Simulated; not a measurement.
# CuI: response to strain, part 2 of 2

CuI is deformed so: equal xx and yy strain of -1 %. What stress and forces result, by LAPW, PAW and all-electron datasets made for the crystal?

DFT LDA; a database cell (COD). «Crystal datasets» are all-electron PAW datasets made for this crystal.

**5. All-electron PAW on datasets made for the crystal**

input.yaml reads:

```yaml
crystal:
  lattice:
    - [4.2669002185, 0.0, 0.0]
    - [-2.1334501093, 3.6952439846, 0.0]
    - [0.0, 0.0, 7.09]
  atoms:
    - { symbol: Cu, position: [0.3333333333, 0.6666666667, 0.0] }
    - { symbol: Cu, position: [0.6666666667, 0.3333333333, 0.5] }
    - { symbol: I, position: [0.3333333333, 0.6666666667, 0.385] }
    - { symbol: I, position: [0.6666666667, 0.3333333333, 0.885] }
kpoints:
  mp_grid: { grid: [10, 10, 5] }
scf:
  occupations: { method: fermi_dirac, width: 0.05 }
hamiltonian:
  xc: lda
  pseudopotentials: { kind: all_electron, datasets: crystal }
output:
  forces: true
  stress: true
  eigenvalues: true
  efg: { contact_densities: true }
```

Run with:

```bash
$ dft run input.yaml --threads 1 --pin off --max-ram 4096MiB --backend cpu --events-out ev --progress --plain --runs-dir out
```

Log:

```text
hamiltonian.pseudopotentials.datasets: crystal makes datasets for this crystal and solves the spheres of its atoms anew in each pass: cutoff 220.0 eV, the density's 1100.0 eV; for an error of 0.50 meV an atom under PBE, 2.0 meV for the cell; an energy difference from a run of another recipe may be off by several times the error for the cell, under r2SCAN by more, where some 0.1 meV an atom stays at smaller errors; Cu in spheres of 1.376 Å, 11 of its electrons in bands, 8 on its site; I in spheres of 1.217 Å, 7 of its electrons in bands, 10 on its site; only band paths and densities of states list, in semicore columns, the levels of the semicore shells that are solved separately: 3s of Cu, 3p of Cu, 4d of I
I: output.efg is read without spin–orbit coupling, which moves field gradients at and beside such atoms by some per cent and up to a factor of two; PAW files take it under magnetization.noncollinear and magnetization.spin_orbit
Engine: dft
Pseudopotentials: kind: all_electron
Pseudopotential: Cu, paw, valence charge 19, recommended cutoff 220 eV (normal), Koelling and Harmon's equation, gaussian nucleus
Pseudopotential: I, paw, valence charge 17, recommended cutoff 220 eV (normal), Koelling and Harmon's equation, gaussian nucleus
Functional definition: SPW92
  exchange = slater_x
  correlation = pw_c
Crystal: 4 atoms, lattice volume = 111.790 Å³
Basis set: ecut = 220 eV, 809 PW (Γ)
Bands: 22, of which v1, the nominal top of the filled ones, is band 18 counted from 1 (17 counted from 0)
Symmetry: 12 space group operations
Space group: P63mc (ITA 186), of the structure as read, at distance tolerance 4.8e-5 Å
k-points: 42 of 500 (time reversal used)
Non-local potential: Cu, projectors of the file, l = 0: 1, l = 1: 1, l = 2: 2
Non-local potential: I, projectors of the file, l = 0: 1, l = 1: 1
PAW form: soft (Blöchl's): semilocal exchange-correlation on the pseudo side does not see the compensation charge
PAW one-centre angular grid: Cu, 590 points (default); XC on its mesh's 1925 points in the sphere
PAW one-centre angular grid: I, 110 points (default); XC on its mesh's 1817 points in the sphere
Initial density: superposition of atomic densities (neutral atoms: chi_scale 0, normalization atom)
Initial wavefunctions: pseudopotential atomic-orbital guess
Functional: x = slater, c = lda
iter 1 solved again at ethr=1.02e-2 eV; its pass at ethr=1.00e-1 eV (dr2=3.66e0 eV) is discarded
SCF iter   1: F=—  HF=-476900.781015 eV  |F-HF|=—  |Δ(HF+E_count)|=         —  Δρ=4.43e-2  dr2=2.08e0  ethr=1.02e-2  ⟨swp⟩=4.4  Hψ=5589  notcnv=0
preconditioner: auto → Resta (q_TF=auto, 2.259 Å⁻¹)  ε∞=10.0  [insulator: Δε(μ)=0.240 eV  Ē_g=7.013 eV  σ=0.050 eV  W_gap=0.78  n_scr=22 (ndim 8)  ℏωp=21.1 eV  f_vac=0.022  D(μ)=0.03/eV (n_scr^D=0)  ε∞_Penn≈10.0]
SCF iter   2: F=—  HF=-476900.745954 eV  |F-HF|=—  |Δ(HF+E_count)|=   3.51e-2  Δρ=1.73e-2  dr2=3.97e-1  ethr=5.78e-3  ⟨swp⟩=4.0  Hψ=2761  notcnv=0
SCF iter   3: F=—  HF=-476900.188671 eV  |F-HF|=—  |Δ(HF+E_count)|=   5.57e-1  Δρ=1.37e-2  dr2=1.88e-1  ethr=1.10e-3  ⟨swp⟩=4.2  Hψ=2904  notcnv=0  defer=2
iter 4 solved again at ethr=2.75e-5 eV; its pass at ethr=5.21e-4 eV (dr2=9.89e-3 eV) is discarded
SCF iter   4: F=—  HF=-476900.122013 eV  |F-HF|=—  |Δ(HF+E_count)|=   6.67e-2  Δρ=2.86e-3  dr2=8.94e-3  ethr=2.75e-5  ⟨swp⟩=3.0  Hψ=4263  notcnv=0  defer=2
eigensolver tolerance schedule: the retry pair's looser diagonalisation over-reported the residual by 0.11 of it (diagonalisation noise at 0.11 of the residual, at the tolerance the schedule requests for it); recorded, not acted on — ethr = c·dr2/N_el stays at c = 1.0e-1
SCF iter   5: F=—  HF=-476900.121779 eV  |F-HF|=—  |Δ(HF+E_count)|=   2.34e-4  Δρ=1.22e-3  dr2=1.97e-3  ethr=2.48e-5  ⟨swp⟩=3.0  Hψ=1858  notcnv=0  defer=1
SCF iter   6: F=—  HF=-476900.123695 eV  |F-HF|=—  |Δ(HF+E_count)|=   1.92e-3  Δρ=6.76e-4  dr2=7.43e-4  ethr=5.47e-6  ⟨swp⟩=3.0  Hψ=2438  notcnv=0  defer=1
SCF iter   7: F=—  HF=-476900.123632 eV  |F-HF|=—  |Δ(HF+E_count)|=   6.30e-5  Δρ=2.54e-4  dr2=1.38e-4  ethr=2.06e-6  ⟨swp⟩=2.7  Hψ=1749  notcnv=0
SCF iter   8: F=—  HF=-476900.123611 eV  |F-HF|=—  |Δ(HF+E_count)|=   2.08e-5  Δρ=8.64e-5  dr2=2.12e-5  ethr=3.82e-7  ⟨swp⟩=3.0  Hψ=1913  notcnv=0
SCF iter   9: F=—  HF=-476900.123623 eV  |F-HF|=—  |Δ(HF+E_count)|=   1.26e-5  Δρ=1.14e-4  dr2=1.47e-5  ethr=5.90e-8  ⟨swp⟩=4.0  Hψ=2604  notcnv=0
SCF iter  10: F=—  HF=-476900.123618 eV  |F-HF|=—  |Δ(HF+E_count)|=   5.28e-6  Δρ=2.97e-5  dr2=1.11e-6  ethr=4.09e-8  ⟨swp⟩=3.0  Hψ=2053  notcnv=0
SCF iter  11: F=-476900.123618 eV  HF=-476900.123618 eV  |F-HF|=2.55e-8  |Δ(HF+E_count)|=   2.97e-7  Δρ=3.82e-6  dr2=2.26e-8  ethr=3.09e-9  ⟨swp⟩=3.2  Hψ=2154  notcnv=0
SCF 1 converged in 11 iterations: F = -476900.123606 eV  dr2 = 2.26e-8
  Residual-converged pass: ⟨swp⟩=4.4  Hψ=3131  notcnv=0  max |occ|·‖R‖ = 6.5e-6 eV (tolerance 6.7e-6 eV)  dr2=2.11e-8  dr2_onsite=2.99e-8  max |Δocc| = 3.8e-12
SCF converged after 11 iterations
Free energy (F): -476900.123606 eV
Harris-Foulkes:  -476900.123606 eV  (|F-HF|=2.55e-8)
Internal energy: -476900.123605 eV  (E = F + TS)
E sigma→0 (E₀):  -476900.123605 eV
Entropy (-TS):   -0.000001 eV (-0.000 meV/atom)
Past the cutoff: the bands carry plane waves up to 1.75 times it, of which those up to 1.5 times it add -0.000487 eV an atom, each by itself; the spheres take 0.000556 eV an atom off the energy for waves past 1.75 times it
By the cutoff:   a pressure is off by up to 0.008 GPa (1.2 times the spheres' own share and the shells' term, over an atom's volume, and 0.004 GPa: a bound that held against runs at twice the plane waves)
Past the cutoffs: a stress includes 0.0039 GPa for waves and charges beyond them, in addition to the slope of what the spheres take
In the spheres:  the bands' charges fall short by 2.3e-7 e at most (sound up to 1e-3), those of shells solved beside the bands by 3.7e-7 e (sound up to 5e-4)
Fermi energy:    9.414118 eV
--- Per-component energies (eV) ---
  The terms above E_closure are by the made datasets' own strengths, without shells solved beside the bands.
--- Forces (eV/Å), atoms counted from 1 ---
  atom   1  Cu    -0.00000000    -0.00000000     0.13807192
  atom   2  Cu     0.00000000     0.00000000     0.13807192
  atom   3  I      0.00000000     0.00000000    -0.13808333
  atom   4  I     -0.00000000    -0.00000000    -0.13808333
  max |Σ_I F_I| component: 2.28e-5 eV/Å
--- Stress (GPa, compression-positive) ---
       -3.904497       0.000000      -0.000000
        0.000000      -3.904497      -0.000000
       -0.000000      -0.000000      -5.073808
  P = ⅓ Tr σ = -4.2943 GPa (-42.943 kbar)
  It holds what live shells' own plane waves past their cutoff add
--- PAW observables at the nuclei: V_zz in 10²¹ V/m², potentials from the cell's mean, atoms counted from 1 ---
  atom   1  Cu V_zz =    +0.978643   η = 0.0000   by run symmetry: allowed
            electrostatic potential = -3751.810145 V   contact ρ = 146832.143625 e/Å³
  atom   2  Cu V_zz =    +0.978643   η = 0.0000   by run symmetry: allowed
            electrostatic potential = -3751.810145 V   contact ρ = 146832.143625 e/Å³
  atom   3  I  V_zz =    -2.426611   η = 0.0000   by run symmetry: allowed
            electrostatic potential = -8883.169690 V   contact ρ = 1597418.522304 e/Å³
  atom   4  I  V_zz =    -2.426611   η = 0.0000   by run symmetry: allowed
            electrostatic potential = -8883.169690 V   contact ρ = 1597418.522304 e/Å³
--- Band table (eV; the first three rows and the last of 42) ---
  k-point 0: bands = ["-5.1788", "-4.6678", "3.4090", "5.1575", "5.1575", "5.1911", "5.1911", "5.3664", "6.9055", "6.9055", "7.0113", "7.0113", "7.0725", "8.2678", "8.2678", "8.6943", "8.8896", "8.8896", "9.8578", "10.7306"]
  k-point 1: bands = ["-5.1348", "-4.7223", "3.5778", "5.1573", "5.1591", "5.1591", "5.1863", "5.1863", "6.9184", "6.9184", "7.0044", "7.0044", "7.1525", "8.2640", "8.3200", "8.3200", "8.8226", "8.8226", "10.4314", "10.7972"]
  k-point 2: bands = ["-5.0154", "-4.8584", "4.0335", "4.6337", "5.1649", "5.1649", "5.1753", "5.1753", "6.9497", "6.9497", "6.9828", "6.9828", "7.3821", "7.7485", "8.4636", "8.4636", "8.6554", "8.6554", "10.9645", "10.9990"]
  k-point 41: bands = ["-4.4998", "-4.4776", "3.5325", "3.5553", "4.4169", "4.5521", "5.3255", "5.3833", "6.8260", "6.8517", "6.9915", "7.0072", "7.1367", "7.1493", "7.2532", "7.3509", "7.6958", "7.7907", "12.0188", "12.1864"]
```

It took 37 s on 1 thread of Arm Neoverse V1, shared host; peak memory 0.81 GiB.

Result: pressure -4.29 GPa; gap on the k mesh 0.97 eV; largest force 0.138 eV/Å; Vzz Cu1 0.98 (η = 0.00), I3 -2.43 (η = 0.00) (10²¹ V/m²).

**6. Stress and forces compared**

Stress (GPa, compression positive):

```tsv
method	xx	yy	zz	yz	xz	xy
LAPW	-3.90	-3.90	-5.07	0.00	0.00	0.00
PAW	-3.91	-3.91	-5.08	0.00	0.00	0.00
crystal datasets	-3.90	-3.90	-5.07	0.00	0.00	0.00
```

Forces (eV/Å):

```tsv
atom	LAPW x	LAPW y	LAPW z	PAW x	PAW y	PAW z	crystal datasets x	crystal datasets y	crystal datasets z
Cu1	0.000	0.000	0.138	0.000	0.000	0.138	0.000	0.000	0.138
Cu2	0.000	0.000	0.138	0.000	0.000	0.138	0.000	0.000	0.138
I3	0.000	0.000	-0.138	0.000	0.000	-0.138	0.000	0.000	-0.138
I4	0.000	0.000	-0.138	0.000	0.000	-0.138	0.000	0.000	-0.138
```

| method | pressure (GPa) | gap on the k mesh (eV) | largest force (eV/Å) | Vzz Cu1 (10²¹ V/m²) | Vzz I3 (10²¹ V/m²) | SCF cycles, by the record's count |
| --- | --- | --- | --- | --- | --- | --- |
| LAPW | -4.29 | 0.97 | 0.138 | – | – | 11 |
| PAW | -4.30 | 0.97 | 0.138 | 1.00 | -2.41 | 8 |
| crystal datasets | -4.29 | 0.97 | 0.138 | 0.98 | -2.43 | 11 |

**7. What came out**

This closing draws on all 2 parts.

| quantity | value |
| --- | --- |
| pressure | LAPW -4.29, PAW -4.30, crystal datasets -4.29 GPa |
| largest shear or deviatoric stress (LAPW) | 0.78 GPa |

**Reading.** The largest part of the stress beyond the pressure is 0.78 GPa in size, in the zz component; the atoms are carried along and not relaxed. No run of the undeformed cell stands beside it, so pressure and stress hold what the given cell had before the change, as far as its symmetry allows. PAW: stress within 0.01 GPa of LAPW, forces within 1 meV/Å. Crystal datasets: stress within 0.01 GPa of LAPW, forces within 1 meV/Å. Spin-orbit coupling is left out, though the cell holds I; in elements this heavy it can shift bands and gaps by tenths of an eV.
